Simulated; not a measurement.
# BaPbO3 (Imma): from the listed cell to zero pressure, part 2 of 3

Aim: the volume at which the pressure of BaPbO3 (Imma) vanishes.

DFT r²SCAN, scalar-relativistic, plane waves, PAW.

### Step 3. Another level, run 2

The input, input.yaml:

```yaml
crystal:
  lattice:
    - [-3.0595130494, 4.3251902454, 3.0990696565]
    - [3.0595130494, -4.3251902454, 3.0990696565]
    - [3.0595130494, 4.3251902454, -3.0990696565]
  atoms:
    - { symbol: Ba, position: [0.2421259859, 0.9921259859, 0.25] }
    - { symbol: Ba, position: [0.7578740141, 0.0078740141, 0.75] }
    - { symbol: Pb, position: [0.5, 0.5, 0.0] }
    - { symbol: Pb, position: [0.0, 0.5, 0.5] }
    - { symbol: O, position: [0.2061554106, 0.5, 0.2061554106] }
    - { symbol: O, position: [0.7938445894, 0.0, 0.2938445894] }
    - { symbol: O, position: [0.7938445894, 0.5, 0.7938445894] }
    - { symbol: O, position: [0.2061554106, 0.0, 0.7061554106] }
    - { symbol: O, position: [0.6745316743, 0.4245316743, 0.25] }
    - { symbol: O, position: [0.3254683257, 0.5754683257, 0.75] }
basis:
  ecutwfc: 500
  ecutrho_ratio: 4
kpoints:
  mp_grid: { grid: [6, 6, 6] }
hamiltonian:
  xc: r2scan
scf:
  occupations: { method: gaussian, width: 0.05 }
output:
  forces: true
  stress: true
  eigenvalues: true
relax:
  f_tol: 0.02
  max_steps: 40
  cell: { stress_tol: 0.2, fix: [volume] }
```

Command:

```bash
$ dft run input.yaml --threads 4 --pin off --max-ram 10240MiB --backend cpu --events-out ev --progress --plain --runs-dir out
```

The log of the run:

```text
Warning: RAYON_NUM_THREADS=4 ignored (pool sized by the plan → 4); use --threads N
Engine: dft, x86_64-unknown-linux-gnu
Pseudopotentials: kind: paw
Pseudopotential: Ba, paw, valence charge 10, recommended cutoff 500 eV (meta_gga), Ba.paw
Pseudopotential: Pb, paw, valence charge 14, recommended cutoff 500 eV (meta_gga), Pb.paw
Pseudopotential: O, paw, valence charge 6, recommended cutoff 500 eV (meta_gga), O.paw
Functional definition: r2SCAN
  parameter k0 = 0.174
  parameter k1 = 0.065
  parameter a1 = 4.9479
  exchange = r2scan_x(k0 = k0, k1 = k1, a1 = a1)
  correlation = r2scan_c
Crystal: 10 atoms, lattice volume = 164.040 Å³
Basis set: ecut = 500 eV, 4187 PW (Γ), exchange–correlation on 180×180×180 points (64 copies of the dense FFT grid, shifted against one another)
Bands: 52, of which v1, the nominal top of the filled ones, is band 42 counted from 1 (41 counted from 0)
Symmetry: 8 space group operations
Space group: Imma (ITA 74), of the structure as read, at distance tolerance 5.5e-5 Å
k-points: 46 of 216
Non-local potential: Ba, projectors of the file, l = 0: 3, l = 1: 2, l = 2: 2, l = 3: 2
Non-local potential: Pb, projectors of the file, l = 0: 2, l = 1: 2, l = 2: 2, l = 3: 2
Non-local potential: O, projectors of the file, l = 0: 2, l = 1: 2, l = 2: 1
PAW form: soft (Blöchl's): semilocal exchange-correlation on the pseudo side does not see the compensation charge
PAW frozen core: Ba, regenerated for the run's functional (the file was generated under x = pbe(κ = 0.804, μ = 0.2195149727645171), c = pbe(β = 0.06672455060314922))
PAW frozen core: Pb, regenerated for the run's functional (the file was generated under x = pbe(κ = 0.804, μ = 0.2195149727645171), c = pbe(β = 0.06672455060314922))
PAW frozen core: O, regenerated for the run's functional (the file was generated under x = pbe(κ = 0.804, μ = 0.2195149727645171), c = pbe(β = 0.06672455060314922))
PAW one-centre angular grid: Ba, 302 points (default); XC on 160 Gauss nodes
PAW one-centre angular grid: Pb, 590 points (default); XC on 160 Gauss nodes
PAW one-centre angular grid: O, 302 points (default); XC on 160 Gauss nodes
Initial density: superposition of atomic densities (neutral atoms: chi_scale 0, normalization atom), corrected by the library's trained network
Initial wavefunctions: pseudopotential atomic-orbital guess
Functional: x = r2scan, c = r2scan; τ floored in thin density (d = 2e-4 eV/Å³)
SCF iter   1: F=—  HF=-39185.376267 eV  |F-HF|=—  |Δ(HF+E_count)|=         —  Δρ=9.72e-3  dr2=1.37e-1  dr2_τ=2.61e-1  ethr=1.77e-3  ⟨swp⟩=8.6  Hψ=12150  notcnv=0  defer=64
preconditioner: auto → Resta (q_TF=auto, 2.440 Å⁻¹)  ε∞=3.6  [insulator: Δε(μ)=0.343 eV  Ē_g=16.467 eV  σ=0.050 eV  W_gap=1.00  n_scr=50 (ndim 8)  ℏωp=26.6 eV  f_vac=0.002  D(μ)=0.00/eV (n_scr^D=0)  ε∞_Penn≈3.6]
SCF iter   2: F=—  HF=-39185.575752 eV  |F-HF|=—  |Δ(HF+E_count)|=   1.99e-1  Δρ=5.28e-3  dr2=2.58e-2  dr2_τ=3.17e-3  ethr=1.63e-4  ⟨swp⟩=3.3  Hψ=5027  notcnv=0  defer=179
SCF iter   3: F=—  HF=-39185.571713 eV  |F-HF|=—  |Δ(HF+E_count)|=   4.04e-3  Δρ=2.25e-3  dr2=8.24e-3  dr2_τ=1.17e-3  ethr=3.07e-5  ⟨swp⟩=2.1  Hψ=3686  notcnv=0  defer=179
SCF iter   4: F=—  HF=-39185.570431 eV  |F-HF|=—  |Δ(HF+E_count)|=   1.28e-3  Δρ=8.98e-4  dr2=1.17e-3  dr2_τ=2.03e-4  ethr=9.81e-6  ⟨swp⟩=2.0  Hψ=3028  notcnv=0  defer=179
SCF iter   5: F=—  HF=-39185.570329 eV  |F-HF|=—  |Δ(HF+E_count)|=   1.02e-4  Δρ=2.69e-4  dr2=6.23e-5  dr2_τ=1.31e-5  ethr=1.39e-6  ⟨swp⟩=2.0  Hψ=2964  notcnv=0  defer=179
SCF iter   6: F=—  HF=-39185.570249 eV  |F-HF|=—  |Δ(HF+E_count)|=   7.97e-5  Δρ=6.20e-5  dr2=6.46e-6  dr2_τ=4.70e-7  ethr=7.42e-8  ⟨swp⟩=2.7  Hψ=4544  notcnv=0  defer=179
SCF iter   7: F=—  HF=-39185.570251 eV  |F-HF|=—  |Δ(HF+E_count)|=   2.14e-6  Δρ=1.20e-5  dr2=2.34e-7  dr2_τ=2.42e-8  ethr=7.69e-9  ⟨swp⟩=2.2  Hψ=3918  notcnv=0  defer=179
SCF iter   8: F=-39185.570252 eV  HF=-39185.570252 eV  |F-HF|=1.36e-9  |Δ(HF+E_count)|=   8.71e-8  Δρ=3.03e-6  dr2=1.54e-8  dr2_τ=1.00e-9  ethr=1.19e-10  ⟨swp⟩=15.5  Hψ=13749  notcnv=0
SCF 1 converged in 8 iterations: F = -39185.570252 eV  dr2 = 1.54e-8
relax step   1: F+E_penalty+E_count = -39185.57025152 eV  Δ(F+E_penalty+E_count) = +0.000e0 eV  max|allowed force component| = 1.547e-1 eV/Å  Δτ_max = 0.0000 Å  P = -4.004 GPa  Ω = 164.040 Å³  fix = [volume]  reactions: volume -4.004 GPa  (8 SCF iters, dr2 threshold 1.00e-7 eV, accepted)
[... 12 lines left out ...]
relax step   2: F+E_penalty+E_count = -39185.59576017 eV  Δ(F+E_penalty+E_count) = -2.551e-2 eV  max|allowed force component| = 4.001e-2 eV/Å  Δτ_max = 0.0566 Å  P = -4.093 GPa  Ω = 164.040 Å³  energy of the carried Pulay correction = +1.395e-17 eV  fix = [volume]  reactions: volume -4.093 GPa  (7 SCF iters, dr2 threshold 1.00e-6 eV, accepted)
[... 10 lines left out ...]
relax step   3: F+E_penalty+E_count = -39185.59011138 eV  Δ(F+E_penalty+E_count) = +5.649e-3 eV  max|allowed force component| = 1.752e-1 eV/Å  Δτ_max = 0.0323 Å  P = -4.048 GPa  Ω = 164.040 Å³  energy of the carried Pulay correction = +1.395e-17 eV  fix = [volume]  (7 SCF iters, dr2 threshold 1.00e-7 eV, rejected (line search))
[... 12 lines left out ...]
relax step   4: F+E_penalty+E_count = -39185.59682600 eV  Δ(F+E_penalty+E_count) = -1.066e-3 eV  max|allowed force component| = 3.476e-3 eV/Å  Δτ_max = 0.0119 Å  P = -4.093 GPa  Ω = 164.040 Å³  energy of the carried Pulay correction = +2.790e-17 eV  fix = [volume]  reactions: volume -4.093 GPa  (9 SCF iters, accepted)
[... 8 lines left out ...]
relax step   5: F+E_penalty+E_count = -39185.59682685 eV  Δ(F+E_penalty+E_count) = -8.527e-7 eV  max|allowed force component| = 3.485e-3 eV/Å  Δτ_max = 0.0000 Å  P = -4.093 GPa  Ω = 164.040 Å³  fix = [volume]  reactions: volume -4.093 GPa  stress off target by 2.41e-2 GPa on what of the cell is left free  SCF on the basis re-selected at this cell (its energy is not comparable with the rows above)  (3 SCF iters)
basis re-selected at this cell: Δ(F+E_penalty+E_count) = -8.527e-7 eV, ΔP = -0.001 GPa vs the last step (what re-selecting the basis moved, of the pressure what is left beyond the Pulay correction that the steps carried, after the strain that the cell walked since its last selection, with what the two solves' SCF thresholds leave and, on support functions, any second-order correction that the steps lacked; it is no measure of the basis error at this ecutwfc). This SCF's stress stands 2.41e-2 GPa from its target on what of the cell is left free (relax.cell.stress_tol is 2.00e-1 GPa) and its largest allowed force component is 3.49e-3 eV/Å (relax.f_tol is 2.00e-2 eV/Å): within both
SCF converged after 3 iterations
Free energy (F): -39185.596827 eV
Harris-Foulkes:  -39185.596827 eV  (|F-HF|=2.91e-11)
Internal energy: -39185.596827 eV  (E = F + TS)
E sigma→0 (E₀):  -39185.596827 eV
Entropy (-TS):   -0.000000 eV (-0.000 meV/atom)
Fermi energy:    8.244402 eV
--- Per-component energies (eV) ---
  E_band       = -132.155318
  E_kinetic    = 1970.304673
  E_local      = -4736.619100  (includes V_loc(G=0)·N_el)
  E_nonlocal   = 1109.444444
  E_hartree    = 1837.575977
  E_xc         = -1162.465568
  E_vxc        = -1208.143458  (∫ρ·V_xc dr)
  E_paw        = -32355.110887  (= ΣΔE_a)
  E_vpaw       = -1017.743187  (= ΣTr[D̂ρ^β])
  E_aug_tail   = 0.005794  (compensation charges beyond the density's cutoff)
  E_vtau       = 75.444441  (kinetic-family band-sum trace: ∫τ·v_τ [+ j·A + Jᵃ·Aᵃ] dr)
  E_ewald      = -5850.612350
  E_core_change = 1.880191  (= ΣΔE_core)
  E_smearing   = -0.000000  (= −TS)
  E_closure    = 0.000000  (closes the sum)
  Σ components = -39185.596827   (vs F -39185.596827, Δ=0.00e0)
--- Forces (eV/Å), atoms counted from 1 ---
  atom   1  Ba     0.00000000    -0.00000000    -0.00128572
  atom   2  Ba     0.00000000     0.00000000     0.00128572
  atom   3  Pb     0.00000000     0.00000000     0.00000000
  atom   4  Pb     0.00000000     0.00000000    -0.00000000
  atom   5  O      0.00000000    -0.00048269    -0.00000000
  atom   6  O      0.00000000     0.00048269     0.00000000
  atom   7  O      0.00000000     0.00048269     0.00000000
  atom   8  O      0.00000000    -0.00048269    -0.00000000
  atom   9  O      0.00000000    -0.00000000     0.00348548
  atom  10  O      0.00000000     0.00000000    -0.00348548
  max |Σ_I F_I| component: 3.47e-18 eV/Å
--- Stress (GPa, compression-positive) ---
       -4.069104       0.000000       0.000000
        0.000000      -4.112811      -0.000000
        0.000000      -0.000000      -4.097783
  P = ⅓ Tr σ = -4.0932 GPa (-40.932 kbar)
--- Band table (eV; the first three rows and the last of 46) ---
  k-point 0: bands = ["-17.5760", "-17.4772", "-10.0753", "-10.0514", "-9.8213", "-8.9413", "-8.9261", "-8.8594", "-7.7640", "-7.7634", "-7.4999", "-7.4954", "-7.4884", "-7.4260", "-7.4221", "-7.4111", "-5.5832", "-5.5383", "-2.6318", "-2.4992", "-2.4139", "-2.3572", "-2.3285", "-2.3017", "-0.6447", "4.2854", "4.3559", "4.4419", "5.6426", "6.8838", "6.8915", "6.9175", "7.0879", "7.2063", "7.3257", "7.6033", "7.6099", "7.6724", "7.8184", "7.8772", "7.9844", "8.1038", "8.3750", "13.4492", "13.7221", "13.7393", "13.8324", "14.3411", "14.4990", "15.6008", "16.0396", "16.2151"]
[... 3 lines left out ...]
--- Relaxed structure (4 steps of the walk, 3 accepted, 1 SCFs on fresh bases) ---
  F+E_penalty+E_count = -39185.59682685 eV   max|allowed force component| = 3.485e-3 eV/Å   (the final SCF, on the basis selected at the relaxed cell)
  cell:  # Å, volume = 164.0397 Å³
    - [-3.0633918038190653, 4.327899811178122, 3.093207951962496]
    - [3.0633918038190653, -4.327899811178122, 3.093207951962496]
    - [3.0633918038190653, 4.327899811178122, -3.093207951962496]
  atoms:
    - { symbol: Ba, position: [0.24419440724360614, 0.9941944072436062, 0.25] }
    - { symbol: Ba, position: [0.7558055927563937, 0.005805592756393874, 0.75] }
    - { symbol: Pb, position: [0.49999999999999994, 0.49999999999999994, 1.6042979638380064e-19] }
    - { symbol: Pb, position: [1.6042979638380067e-19, 0.5, 0.5] }
    - { symbol: O, position: [0.21352900208143938, 0.5, 0.21352900208143943] }
    - { symbol: O, position: [0.7864709979185605, -5.551115123125783e-17, 0.28647099791856057] }
    - { symbol: O, position: [0.7864709979185605, 0.4999999999999999, 0.7864709979185606] }
    - { symbol: O, position: [0.21352900208143935, 2.7755575615628914e-17, 0.7135290020814393] }
    - { symbol: O, position: [0.6854596073965267, 0.4354596073965266, 0.25] }
    - { symbol: O, position: [0.31454039260347333, 0.5645403926034733, 0.75] }
```

It took 59 s on 4 threads of Intel Xeon Platinum 8488C (Sapphire Rapids), shared host; peak memory 1.2 GiB.

The steps of the relaxation:

```tsv
step	energy from step 1 (meV/atom)	largest force component (eV/Å)	pressure (GPa)	volume (Å³/atom)
1	0.0	0.155	-4.00	16.404
2	-2.6	0.040	-4.09	16.404
3	-2.0	0.175	-4.05	16.404
4	-2.7	0.003	-4.09	16.404
5	-2.7	0.003	-4.09	16.404
```

Step 1 is the start. Step 3 was tried and not accepted. Step 5 repeats the geometry before it on a plane-wave basis chosen anew for the final cell, which leaves the energy as it was.

Result: volume 16.404 Å³/atom, pressure -4.09 GPa, mesh gap 0.27 eV.

(Continued in part 3 of 3.)
